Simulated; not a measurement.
**Te2O: one candidate of a structure search**

Aim: relax a trial structure of Te2O and see where it ends.

Computed with an electronic-structure code (DFT PBE, scalar-relativistic, plane waves, PAW, unless a step's input says otherwise).

### 1 Starting point

The structure is tetragonal, space group P4_2/mnm (No. 136). The conventional cell has a = 6.171 Å, b = 6.171 Å, c = 3.970 Å, α = 90.00°, β = 90.00°, γ = 90.00°. Te (site symmetry m2m) is surrounded by 3 O at 2.62 to 2.66 Å. Around O (site symmetry mmm) lie 6 Te at 2.62 to 2.66 Å.

Structure file:

```xyz
6
Lattice="6.1706 0.0000 0.0000 0.0000 6.1706 0.0000 0.0000 0.0000 3.9698" Properties=species:S:1:pos:R:3 pbc="T T T"
Te    4.2928    4.2928    1.9849
Te    4.9632    1.2075    0.0000
Te    1.2075    4.9632    0.0000
Te    1.8779    1.8779    1.9849
O     3.0853    3.0853    0.0000
O     0.0000    0.0000    1.9849
```

A structure generator made this guess: species swapped into a database cell of TiO2 (P4_2/mnm, No. 136), with O on the Ti sites and Te on the O sites. Its size is a rough estimate.

### 2 The guess as it stands, on a coarse mesh

Contents of input.yaml:

```yaml
crystal:
  lattice:
    - [6.17063738, 0.0, 0.0]
    - [0.0, 6.17063738, 0.0]
    - [0.0, 0.0, 3.96975636]
  atoms:
    - { symbol: Te, position: [0.69567865, 0.69567865, 0.5] }
    - { symbol: Te, position: [0.80432135, 0.19567865, 0.0] }
    - { symbol: Te, position: [0.19567865, 0.80432135, 0.0] }
    - { symbol: Te, position: [0.30432135, 0.30432135, 0.5] }
    - { symbol: O, position: [0.5, 0.5, 0.0] }
    - { symbol: O, position: [0.0, 0.0, 0.5] }
basis:
  ecutwfc: 420
kpoints:
  mp_grid: { grid: [4, 4, 4] }
hamiltonian:
  xc: pbe
scf:
  occupations: { method: gaussian, width: 0.1 }
  lower_state_search: "off"
output:
  forces: true
  stress: true
  eigenvalues: true
```

Command:

```
dft run input.yaml --threads 1 --pin off --max-ram 2560MiB --backend cpu --events-out ev --progress --plain --runs-dir out
```

Standard output, shortened:

```text
[...]
SCF converged after 8 iterations
Free energy (F): -29046.972987 eV
[...]
E sigma→0 (E₀):  -29046.955494 eV
Entropy (-TS):   -0.034988 eV (-5.831 meV/atom)
Fermi energy:    8.156126 eV
[...]
--- Forces (eV/Å), atoms counted from 1 ---
  atom   1  Te    -0.07903128    -0.07903128     0.00000000
  atom   2  Te     0.07903128    -0.07903128     0.00000000
  atom   3  Te    -0.07903128     0.07903128     0.00000000
  atom   4  Te     0.07903128     0.07903128     0.00000000
  atom   5  O      0.00000000     0.00000000     0.00000000
  atom   6  O      0.00000000    -0.00000000     0.00000000
[...]
--- Stress (GPa, compression-positive) ---
       -6.179356       0.000000       0.000000
        0.000000      -6.179356       0.000000
        0.000000       0.000000      -9.590916
  P = ⅓ Tr σ = -7.3165 GPa (-73.165 kbar)
--- Band table (eV; the first three rows and the last of 18) ---
[...]
```

It took 12 s on 1 thread of Intel Xeon at 2.50GHz (Skylake/Cascade Lake), shared host; peak memory 0.44 GiB.

From the probe: pressure -7.3 GPa, largest force 0.11 eV/Å, gap on this mesh none (metal). A guess like this is first relaxed loosely on the coarse mesh.

### 3 A loose first relaxation

Edit input.yaml of step 2 so:

```diff
@@ -25 +25,6 @@
   eigenvalues: true
+relax:
+  adjacent_minimum: "off"
+  f_tol: 0.04
+  max_steps: 70
+  cell: { stress_tol: 0.4 }
```

Command:

```
dft run input.yaml --threads 1 --pin off --max-ram 2560MiB --backend cpu --events-out ev --progress --plain --runs-dir out
```

Standard output:

```text
Warning: RAYON_NUM_THREADS=1 ignored (pool sized by the plan → 1); use --threads N
Engine: dft, x86_64-unknown-linux-gnu
Pseudopotentials: kind: paw
Pseudopotential: Te, paw, valence charge 16, recommended cutoff 420 eV (normal), Te.paw
Pseudopotential: O, paw, valence charge 6, recommended cutoff 420 eV (normal), O.paw
Functional definition: PBE
  parameter kappa = 0.804
  parameter beta = 0.06672455060314922
  exchange = pbe_x(kappa = kappa, mu = beta*pi^2/3)
  correlation = pbe_c(beta = beta)
Crystal: 6 atoms, lattice volume = 151.155 Å³
Basis set: ecut = 420 eV, 2937 PW (Γ), exchange–correlation on 90×90×54 points (8 copies of the dense FFT grid, shifted against one another)
Bands: 46, of which v1, the nominal top of the filled ones, is band 38 counted from 1 (37 counted from 0)
Symmetry: 16 space group operations
Space group: P42/mnm (ITA 136), of the structure as read, at distance tolerance 5.3e-5 Å
k-points: 18 of 64
Non-local potential: Te, projectors of the file, l = 0: 2, l = 1: 2, l = 2: 2, l = 3: 2
Non-local potential: O, projectors of the file, l = 0: 2, l = 1: 2, l = 2: 1
PAW form: soft (Blöchl's): semilocal exchange-correlation on the pseudo side does not see the compensation charge
PAW one-centre angular grid: Te, 590 points (default); XC on 64 Gauss nodes
PAW one-centre angular grid: O, 110 points (default); XC on 64 Gauss nodes
Initial density: superposition of atomic densities (neutral atoms: chi_scale 0, normalization atom), corrected by the library's trained network
Initial wavefunctions: pseudopotential atomic-orbital guess
Functional: x = pbe(κ = 0.804, μ = 0.2195149727645171), c = pbe(β = 0.06672455060314922)
SCF iter   1: F=—  HF=-29046.989393 eV  |F-HF|=—  |Δ(HF+E_count)|=         —  Δρ=7.25e-3  dr2=6.92e-2  ethr=1.77e-3  ⟨swp⟩=7.5  Hψ=3324  notcnv=0
preconditioner: auto → Kerker (q_TF=auto, 2.433 Å⁻¹)  [metal: Δε(μ)=0.022 eV  Ē_g=8.600 eV  σ=0.100 eV  W_gap=0.12  n_scr=38 (ndim 8)  ℏωp=18.1 eV  f_vac=0.000  D(μ)=6.32/eV (n_scr^D=46)]
SCF iter   2: F=—  HF=-29046.978000 eV  |F-HF|=—  |Δ(HF+E_count)|=   1.14e-2  Δρ=3.88e-3  dr2=2.44e-2  ethr=9.10e-5  ⟨swp⟩=1.3  Hψ=979  notcnv=0
SCF iter   3: F=—  HF=-29046.973184 eV  |F-HF|=—  |Δ(HF+E_count)|=   4.82e-3  Δρ=6.24e-4  dr2=6.83e-4  ethr=3.21e-5  ⟨swp⟩=2.1  Hψ=1033  notcnv=0
SCF iter   4: F=—  HF=-29046.973018 eV  |F-HF|=—  |Δ(HF+E_count)|=   1.66e-4  Δρ=2.56e-4  dr2=2.17e-4  ethr=8.99e-7  ⟨swp⟩=2.3  Hψ=1454  notcnv=0
SCF iter   5: F=—  HF=-29046.972986 eV  |F-HF|=—  |Δ(HF+E_count)|=   3.20e-5  Δρ=1.07e-4  dr2=2.22e-5  ethr=2.86e-7  ⟨swp⟩=2.0  Hψ=1080  notcnv=0
SCF iter   6: F=—  HF=-29046.972987 eV  |F-HF|=—  |Δ(HF+E_count)|=   9.79e-7  Δρ=3.50e-5  dr2=2.56e-6  ethr=2.92e-8  ⟨swp⟩=2.1  Hψ=1483  notcnv=0
SCF iter   7: F=—  HF=-29046.972987 eV  |F-HF|=—  |Δ(HF+E_count)|=   1.65e-7  Δρ=7.20e-6  dr2=1.30e-7  ethr=3.37e-9  ⟨swp⟩=2.9  Hψ=1502  notcnv=0
SCF iter   8: F=-29046.972987 eV  HF=-29046.972987 eV  |F-HF|=2.52e-9  |Δ(HF+E_count)|=   4.25e-8  Δρ=1.76e-6  dr2=5.81e-9  ethr=1.32e-10  ⟨swp⟩=10.0  Hψ=3318  notcnv=0
SCF 1 converged in 8 iterations: F = -29046.972987 eV  dr2 = 5.81e-9
relax step   1: F+E_penalty+E_count = -29046.97298748 eV  Δ(F+E_penalty+E_count) = +0.000e0 eV  max|allowed force component| = 7.903e-2 eV/Å  Δτ_max = 0.0000 Å  P = -7.317 GPa  Ω = 151.155 Å³  (8 SCF iters, dr2 threshold 1.00e-7 eV, accepted)
Crystal: 6 atoms, lattice volume = 134.790 Å³
Basis set: ecut = 420 eV, 2629 PW (Γ), exchange–correlation on 90×90×54 points (8 copies of the dense FFT grid, shifted against one another)
Initial density: handed on by an earlier stage of this run
Initial wavefunctions: those handed on with the density
iter 1 solved again at ethr=4.23e-5 eV; its pass at ethr=3.10e-3 eV (dr2=3.22e-2 eV) is discarded
SCF iter   1: F=—  HF=-29047.548892 eV  |F-HF|=—  |Δ(HF+E_count)|=         —  Δρ=4.38e-3  dr2=3.05e-2  ethr=4.23e-5  ⟨swp⟩=2.0  Hψ=4121  notcnv=0
preconditioner: auto → Kerker (q_TF=auto, 2.480 Å⁻¹)  [metal: Δε(μ)=0.100 eV  Ē_g=9.156 eV  σ=0.100 eV  W_gap=0.47  n_scr=38 (ndim 8)  ℏωp=19.2 eV  f_vac=0.000  D(μ)=4.48/eV (n_scr^D=38)]
SCF iter   2: F=—  HF=-29047.543589 eV  |F-HF|=—  |Δ(HF+E_count)|=   5.30e-3  Δρ=2.58e-3  dr2=1.47e-2  ethr=4.01e-5  ⟨swp⟩=1.0  Hψ=828  notcnv=0
SCF iter   3: F=—  HF=-29047.539747 eV  |F-HF|=—  |Δ(HF+E_count)|=   3.84e-3  Δρ=6.16e-4  dr2=1.06e-3  ethr=1.94e-5  ⟨swp⟩=2.0  Hψ=1149  notcnv=0
SCF iter   4: F=—  HF=-29047.539659 eV  |F-HF|=—  |Δ(HF+E_count)|=   8.81e-5  Δρ=2.08e-4  dr2=8.71e-5  ethr=1.39e-6  ⟨swp⟩=2.4  Hψ=1128  notcnv=0
SCF iter   5: F=—  HF=-29047.539658 eV  |F-HF|=—  |Δ(HF+E_count)|=   1.11e-6  Δρ=7.57e-5  dr2=1.35e-5  ethr=1.15e-7  ⟨swp⟩=2.3  Hψ=1192  notcnv=0
SCF iter   6: F=—  HF=-29047.539661 eV  |F-HF|=—  |Δ(HF+E_count)|=   3.42e-6  Δρ=2.04e-5  dr2=7.73e-7  ethr=1.77e-8  ⟨swp⟩=2.0  Hψ=1117  notcnv=0
SCF iter   7: F=-29047.539661 eV  HF=-29047.539661 eV  |F-HF|=1.68e-8  |Δ(HF+E_count)|=   3.23e-7  Δρ=5.51e-6  dr2=5.52e-8  ethr=7.89e-10  ⟨swp⟩=6.8  Hψ=3239  notcnv=0
SCF 2 converged in 7 iterations: F = -29047.539661 eV  dr2 = 5.52e-8
relax step   2: F+E_penalty+E_count = -29047.53966132 eV  Δ(F+E_penalty+E_count) = -5.667e-1 eV  max|allowed force component| = 8.110e-2 eV/Å  Δτ_max = 0.0047 Å  P = -1.894 GPa  Ω = 134.790 Å³  energy of the carried Pulay correction = +1.916e-2 eV  (7 SCF iters, dr2 threshold 6.00e-7 eV, accepted)
Crystal: 6 atoms, lattice volume = 129.136 Å³
Basis set: ecut = 420 eV, 2519 PW (Γ), exchange–correlation on 90×90×54 points (8 copies of the dense FFT grid, shifted against one another)
iter 1 solved again at ethr=4.75e-5 eV; its pass at ethr=3.10e-3 eV (dr2=3.61e-2 eV) is discarded
SCF iter   1: F=—  HF=-29047.832160 eV  |F-HF|=—  |Δ(HF+E_count)|=         —  Δρ=5.22e-3  dr2=3.79e-2  ethr=4.75e-5  ⟨swp⟩=2.0  Hψ=4170  notcnv=0
preconditioner: auto → Resta (q_TF=auto, 2.498 Å⁻¹)  ε∞=5.4  [insulator: Δε(μ)=0.267 eV  Ē_g=9.397 eV  σ=0.100 eV  W_gap=0.79  n_scr=38 (ndim 8)  ℏωp=19.6 eV  f_vac=0.000  D(μ)=2.19/eV (n_scr^D=8)  ε∞_Penn≈5.4]
SCF iter   2: F=—  HF=-29047.823379 eV  |F-HF|=—  |Δ(HF+E_count)|=   8.78e-3  Δρ=2.43e-3  dr2=8.47e-3  ethr=4.75e-5  ⟨swp⟩=2.0  Hψ=1510  notcnv=0
SCF iter   3: F=—  HF=-29047.821350 eV  |F-HF|=—  |Δ(HF+E_count)|=   2.03e-3  Δρ=4.16e-4  dr2=3.01e-4  ethr=1.12e-5  ⟨swp⟩=2.3  Hψ=1187  notcnv=0
SCF iter   4: F=—  HF=-29047.821370 eV  |F-HF|=—  |Δ(HF+E_count)|=   2.00e-5  Δρ=1.16e-4  dr2=1.59e-5  ethr=3.96e-7  ⟨swp⟩=2.0  Hψ=1110  notcnv=0
iter 5 did not close the SCF: its close was put off for the readings that it lacked (scf_convergence_deferred on its scf_iter line)
SCF iter   5: F=-29047.821375 eV  HF=-29047.821375 eV  |F-HF|=8.13e-9  |Δ(HF+E_count)|=   4.97e-6  Δρ=2.14e-5  dr2=4.72e-7  ethr=2.10e-8  ⟨swp⟩=3.0  Hψ=1527  notcnv=0
SCF iter   6: F=-29047.821375 eV  HF=-29047.821375 eV  |F-HF|=6.64e-9  |Δ(HF+E_count)|=   1.14e-7  Δρ=4.17e-6  dr2=2.15e-8  ethr=6.20e-10  ⟨swp⟩=4.5  Hψ=3621  notcnv=0
SCF 3 converged in 6 iterations: F = -29047.821375 eV  dr2 = 2.15e-8
relax step   3: F+E_penalty+E_count = -29047.82137508 eV  Δ(F+E_penalty+E_count) = -2.817e-1 eV  max|allowed force component| = 2.286e-1 eV/Å  Δτ_max = 0.0470 Å  P = +0.439 GPa  Ω = 129.136 Å³  energy of the carried Pulay correction = +2.631e-2 eV  (6 SCF iters, dr2 threshold 6.00e-7 eV, accepted)
[... from here on, the SCF cycles and remarks between the steps are left out ...]
relax step   4: F+E_penalty+E_count = -29048.24098594 eV  Δ(F+E_penalty+E_count) = -4.196e-1 eV  max|allowed force component| = 3.607e-1 eV/Å  Δτ_max = 0.0661 Å  P = +0.873 GPa  Ω = 126.849 Å³  energy of the carried Pulay correction = +2.928e-2 eV  (7 SCF iters, dr2 threshold 6.00e-7 eV, accepted)
relax step   5: F+E_penalty+E_count = -29048.53204133 eV  Δ(F+E_penalty+E_count) = -2.911e-1 eV  max|allowed force component| = 2.601e-1 eV/Å  Δτ_max = 0.0820 Å  P = +1.379 GPa  Ω = 124.448 Å³  energy of the carried Pulay correction = +3.245e-2 eV  (6 SCF iters, dr2 threshold 6.00e-7 eV, accepted)
relax step   6: F+E_penalty+E_count = -29048.61790521 eV  Δ(F+E_penalty+E_count) = -8.586e-2 eV  max|allowed force component| = 2.051e-1 eV/Å  Δτ_max = 0.0800 Å  P = -1.223 GPa  Ω = 127.696 Å³  energy of the carried Pulay correction = +2.817e-2 eV  (7 SCF iters, dr2 threshold 6.00e-7 eV, accepted)
relax step   7: F+E_penalty+E_count = -29048.74976341 eV  Δ(F+E_penalty+E_count) = -1.319e-1 eV  max|allowed force component| = 2.418e-1 eV/Å  Δτ_max = 0.1068 Å  P = -1.165 GPa  Ω = 127.540 Å³  energy of the carried Pulay correction = +2.837e-2 eV  (7 SCF iters, dr2 threshold 6.00e-7 eV, accepted)
relax step   8: F+E_penalty+E_count = -29048.90035081 eV  Δ(F+E_penalty+E_count) = -1.506e-1 eV  max|allowed force component| = 2.598e-1 eV/Å  Δτ_max = 0.1006 Å  P = -0.938 GPa  Ω = 128.449 Å³  energy of the carried Pulay correction = +2.719e-2 eV  (6 SCF iters, dr2 threshold 6.00e-7 eV, accepted)
relax step   9: F+E_penalty+E_count = -29049.03942303 eV  Δ(F+E_penalty+E_count) = -1.391e-1 eV  max|allowed force component| = 2.233e-1 eV/Å  Δτ_max = 0.1947 Å  P = +2.925 GPa  Ω = 130.116 Å³  energy of the carried Pulay correction = +2.505e-2 eV  (7 SCF iters, dr2 threshold 6.00e-7 eV, accepted)
relax step  10: F+E_penalty+E_count = -29049.05611989 eV  Δ(F+E_penalty+E_count) = -1.670e-2 eV  max|allowed force component| = 1.543e-1 eV/Å  Δτ_max = 0.0780 Å  P = -0.559 GPa  Ω = 131.760 Å³  energy of the carried Pulay correction = +2.296e-2 eV  (7 SCF iters, dr2 threshold 6.00e-7 eV, accepted)
relax step  11: F+E_penalty+E_count = -29049.08991205 eV  Δ(F+E_penalty+E_count) = -3.379e-2 eV  max|allowed force component| = 1.495e-2 eV/Å  Δτ_max = 0.0836 Å  P = +0.203 GPa  Ω = 134.330 Å³  energy of the carried Pulay correction = +1.973e-2 eV  (6 SCF iters, dr2 threshold 6.00e-7 eV, accepted)
relax step  12: F+E_penalty+E_count = -29049.09090212 eV  Δ(F+E_penalty+E_count) = -9.901e-4 eV  max|allowed force component| = 3.153e-4 eV/Å  Δτ_max = 0.0056 Å  P = +0.064 GPa  Ω = 135.055 Å³  energy of the carried Pulay correction = +1.884e-2 eV  (6 SCF iters, dr2 threshold 6.00e-7 eV, accepted)
Basis set: ecut = 420 eV, 2647 PW (Γ), exchange–correlation on 90×90×48 points (8 copies of the dense FFT grid, shifted against one another)
Initial wavefunctions: pseudopotential atomic-orbital guess (no wavefunctions were taken with the density)
iter 1 solved again at ethr=1.37e-7 eV; its pass at ethr=3.10e-3 eV (dr2=1.04e-4 eV) is discarded
SCF iter   1: F=—  HF=-29049.092295 eV  |F-HF|=—  |Δ(HF+E_count)|=         —  Δρ=4.55e-4  dr2=2.12e-5  ethr=1.37e-7  ⟨swp⟩=3.4  Hψ=5425  notcnv=0
preconditioner: auto → Kerker (q_TF=auto, 2.479 Å⁻¹)  [metal: Δε(μ)=0.014 eV  Ē_g=8.322 eV  σ=0.100 eV  W_gap=0.08  n_scr=38 (ndim 8)  ℏωp=18.1 eV  f_vac=0.000  D(μ)=8.57/eV (n_scr^D=86)]
SCF iter   2: F=—  HF=-29049.093253 eV  |F-HF|=—  |Δ(HF+E_count)|=   9.58e-4  Δρ=2.34e-4  dr2=5.57e-6  ethr=2.79e-8  ⟨swp⟩=2.0  Hψ=1088  notcnv=0
SCF iter   3: F=—  HF=-29049.093588 eV  |F-HF|=—  |Δ(HF+E_count)|=   3.35e-4  Δρ=7.40e-6  dr2=3.13e-8  ethr=7.33e-9  ⟨swp⟩=2.0  Hψ=1151  notcnv=0
iter 4 did not close the SCF: its close was put off for the readings that it lacked (scf_convergence_deferred on its scf_iter line)
SCF iter   4: F=-29049.093588 eV  HF=-29049.093588 eV  |F-HF|=1.35e-9  |Δ(HF+E_count)|=   4.59e-8  Δρ=1.59e-6  dr2=3.13e-9  ethr=4.12e-11  ⟨swp⟩=2.0  Hψ=1152  notcnv=0
iter 5 did not close the SCF: its close was put off for the readings that it lacked (scf_convergence_deferred on its scf_iter line)
SCF iter   5: F=-29049.093588 eV  HF=-29049.093588 eV  |F-HF|=1.24e-10  |Δ(HF+E_count)|=   1.59e-9  Δρ=4.20e-7  dr2=3.27e-10  ethr=4.11e-12  ⟨swp⟩=2.8  Hψ=1530  notcnv=0
SCF iter   6: F=-29049.093588 eV  HF=-29049.093588 eV  |F-HF|=0.00e0  |Δ(HF+E_count)|=  2.04e-10  Δρ=1.24e-7  dr2=2.88e-11  ethr=1.00e-12  ⟨swp⟩=3.6  Hψ=2476  notcnv=0
SCF 13 converged in 6 iterations: F = -29049.093588 eV  dr2 = 2.88e-11
relax step  13: F+E_penalty+E_count = -29049.09358779 eV  Δ(F+E_penalty+E_count) = -2.686e-3 eV  max|allowed force component| = 1.666e-3 eV/Å  Δτ_max = 0.0000 Å  P = +0.080 GPa  Ω = 135.055 Å³  stress off target by 1.30e-1 GPa  SCF on the basis re-selected at this cell (its energy is not comparable with the rows above)  (6 SCF iters)
basis re-selected at this cell: Δ(F+E_penalty+E_count) = -2.686e-3 eV, ΔP = +0.016 GPa vs the last step (what re-selecting the basis moved, of the pressure what is left beyond the Pulay correction that the steps carried, after the strain that the cell walked since its last selection, with what the two solves' SCF thresholds leave and, on support functions, any second-order correction that the steps lacked; it is no measure of the basis error at this ecutwfc). The dense FFT grid was sized anew with the basis: this SCF ran on 45×45×24 points, the steps before it on 45×45×27, so part of this shift can come from that change (see relax.cell in the input reference). This SCF's stress stands 1.30e-1 GPa from its target on what of the cell is left free (relax.cell.stress_tol is 4.00e-1 GPa) and its largest allowed force component is 1.67e-3 eV/Å (relax.f_tol is 4.00e-2 eV/Å): within both
SCF converged after 6 iterations
Free energy (F): -29049.093588 eV
Harris-Foulkes:  -29049.093588 eV  (|F-HF|=0.00e0)
Internal energy: -29049.050747 eV  (E = F + TS)
E sigma→0 (E₀):  -29049.072167 eV
Entropy (-TS):   -0.042841 eV (-7.140 meV/atom)
Fermi energy:    9.884063 eV
--- Per-component energies (eV) ---
  E_band       = -989.489446
  E_kinetic    = 1067.737366
  E_local      = -5217.266925  (includes V_loc(G=0)·N_el)
  E_nonlocal   = -1146.400684
  E_hartree    = 3247.590887
  E_xc         = -642.106473
  E_vxc        = -601.291067  (∫ρ·V_xc dr)
  E_paw        = -18962.969018  (= ΣΔE_a)
  E_vpaw       = -1587.453944  (= ΣTr[D̂ρ^β])
  E_aug_tail   = 0.003847  (compensation charges beyond the density's cutoff)
  E_ewald      = -7395.639747
  E_smearing   = -0.042841  (= −TS)
  E_closure    = -0.000000  (closes the sum)
  Σ components = -29049.093588   (vs F -29049.093588, Δ=0.00e0)
--- Forces (eV/Å), atoms counted from 1 ---
  atom   1  Te     0.00166573     0.00166573     0.00000000
  atom   2  Te    -0.00166573     0.00166573     0.00000000
  atom   3  Te     0.00166573    -0.00166573     0.00000000
  atom   4  Te    -0.00166573    -0.00166573     0.00000000
  atom   5  O      0.00000000    -0.00000000     0.00000000
  atom   6  O      0.00000000    -0.00000000     0.00000000
  max |Σ_I F_I| component: 1.30e-18 eV/Å
--- Stress (GPa, compression-positive) ---
        0.129635       0.000000       0.000000
        0.000000       0.129635       0.000000
        0.000000       0.000000      -0.019077
  P = ⅓ Tr σ = 0.0801 GPa (0.801 kbar)
--- Band table (eV; the first three rows and the last of 18) ---
  k-point 0: bands = ["-27.7490", "-27.7407", "-27.7383", "-27.7383", "-27.6621", "-27.6527", "-27.6519", "-27.6519", "-27.6463", "-27.6463", "-27.6412", "-27.6398", "-27.4643", "-27.4640", "-27.4637", "-27.4637", "-27.4460", "-27.4403", "-27.4403", "-27.4350", "-9.4779", "-9.2637", "-2.5715", "-2.5715", "-1.6921", "-0.1094", "3.0307", "3.0307", "4.7323", "6.5793", "6.5793", "6.5884", "7.0101", "7.9557", "9.0624", "9.0624", "11.4572", "11.9801", "12.2134", "12.2134", "12.3014", "13.6458", "13.7517", "13.7517", "14.2850", "16.2211"]
  k-point 1: bands = ["-27.7413", "-27.7351", "-27.7316", "-27.7316", "-27.6584", "-27.6576", "-27.6534", "-27.6534", "-27.6508", "-27.6508", "-27.6495", "-27.6426", "-27.4509", "-27.4470", "-27.4470", "-27.4461", "-27.4455", "-27.4453", "-27.4453", "-27.4431", "-9.3172", "-9.1688", "-2.0059", "-2.0059", "-1.1424", "0.3833", "3.4784", "3.4784", "5.0019", "5.5863", "6.1995", "6.3700", "6.3700", "8.2232", "8.2232", "8.8172", "9.6165", "9.8731", "9.8731", "9.9235", "10.7132", "12.2268", "13.8592", "13.8592", "15.1984", "16.7810"]
  k-point 2: bands = ["-27.7322", "-27.7322", "-27.7256", "-27.7256", "-27.6601", "-27.6601", "-27.6595", "-27.6595", "-27.6505", "-27.6505", "-27.6499", "-27.6499", "-27.4535", "-27.4535", "-27.4534", "-27.4534", "-27.4267", "-27.4267", "-27.4263", "-27.4263", "-9.1097", "-9.1097", "-1.2382", "-1.2382", "0.2219", "0.2219", "4.5899", "4.5899", "4.6272", "4.6272", "4.7237", "4.7237", "6.9525", "6.9525", "7.3096", "7.3096", "7.9590", "7.9590", "10.3500", "10.3500", "11.4299", "11.4299", "12.9099", "12.9099", "17.5858", "17.5858"]
  k-point 17: bands = ["-27.7324", "-27.7324", "-27.7257", "-27.7257", "-27.6657", "-27.6657", "-27.6598", "-27.6598", "-27.6505", "-27.6505", "-27.6442", "-27.6442", "-27.4544", "-27.4544", "-27.4529", "-27.4529", "-27.4263", "-27.4263", "-27.4259", "-27.4259", "-9.1067", "-9.1067", "-1.3269", "-1.3269", "0.4470", "0.4470", "4.0942", "4.0942", "4.3141", "4.3141", "4.5443", "4.5443", "7.3125", "7.3125", "7.6458", "7.6458", "9.3545", "9.3545", "10.0721", "10.0721", "11.8473", "11.8473", "13.4771", "13.4771", "14.7733", "14.7733"]
--- Relaxed structure (12 steps of the walk, 12 accepted, 1 SCFs on fresh bases) ---
  F+E_penalty+E_count = -29049.09358779 eV   max|allowed force component| = 1.666e-3 eV/Å   (the final SCF, on the basis selected at the relaxed cell)
  cell:  # Å, volume = 135.0549 Å³
    - [6.451855865412816, -4.183089421310008e-34, 0.0]
    - [-4.183089421310008e-34, 6.451855865412816, 0.0]
    - [0.0, 0.0, 3.2444485117296056]
  atoms:
    - { symbol: Te, position: [0.7740204037892922, 0.7740204037892922, 0.5] }
    - { symbol: Te, position: [0.7259795962107081, 0.2740204037892921, 0.0] }
    - { symbol: Te, position: [0.2740204037892922, 0.7259795962107081, 0.0] }
    - { symbol: Te, position: [0.2259795962107079, 0.2259795962107079, 0.5] }
    - { symbol: O, position: [0.5, 0.5, 0.0] }
    - { symbol: O, position: [-1.663325833966947e-18, 1.9913055758759005e-19, 0.5] }
```

It took 3.6 min on 1 thread of Intel Xeon at 2.50GHz (Skylake/Cascade Lake), shared host; peak memory 0.46 GiB.

The steps of the relaxation:

```csv
step,energy from step 1 (eV/cell),largest force component (eV/Å),pressure (GPa),volume (Å³)
1,0.0000,0.0790,-7.32,151.16
2,-0.5667,0.0811,-1.89,134.79
3,-0.8484,0.2286,0.44,129.14
4,-1.2680,0.3607,0.87,126.85
5,-1.5591,0.2601,1.38,124.45
6,-1.6449,0.2051,-1.22,127.70
7,-1.7768,0.2418,-1.17,127.54
8,-1.9274,0.2598,-0.94,128.45
9,-2.0664,0.2233,2.93,130.12
10,-2.0831,0.1543,-0.56,131.76
11,-2.1169,0.0149,0.20,134.33
12,-2.1179,0.0003,0.06,135.05
13,-2.1206,0.0017,0.08,135.05
```

Step 1 is the start. Step 13 repeats the geometry before it on a plane-wave basis chosen anew for that cell, so its energy need not be comparable with the rows above.

|  | before | after | change |
| --- | --- | --- | --- |
| a (Å) | 6.171 | 6.452 | +4.6 % |
| b (Å) | 6.171 | 6.452 | +4.6 % |
| c (Å) | 3.970 | 3.244 | -18.3 % |
| volume (Å³/atom) | 25.19 | 22.51 | -10.7 % |
| shortest distance (Å) | 2.618 | 2.062 | -21.3 % |
| space group (0.01 Å) | P4_2/mnm | P4_2/mnm | same |

Forces and stress were held to the start's 16 operations: a distortion of lower symmetry was not tested.

[end of part 1 of 3]
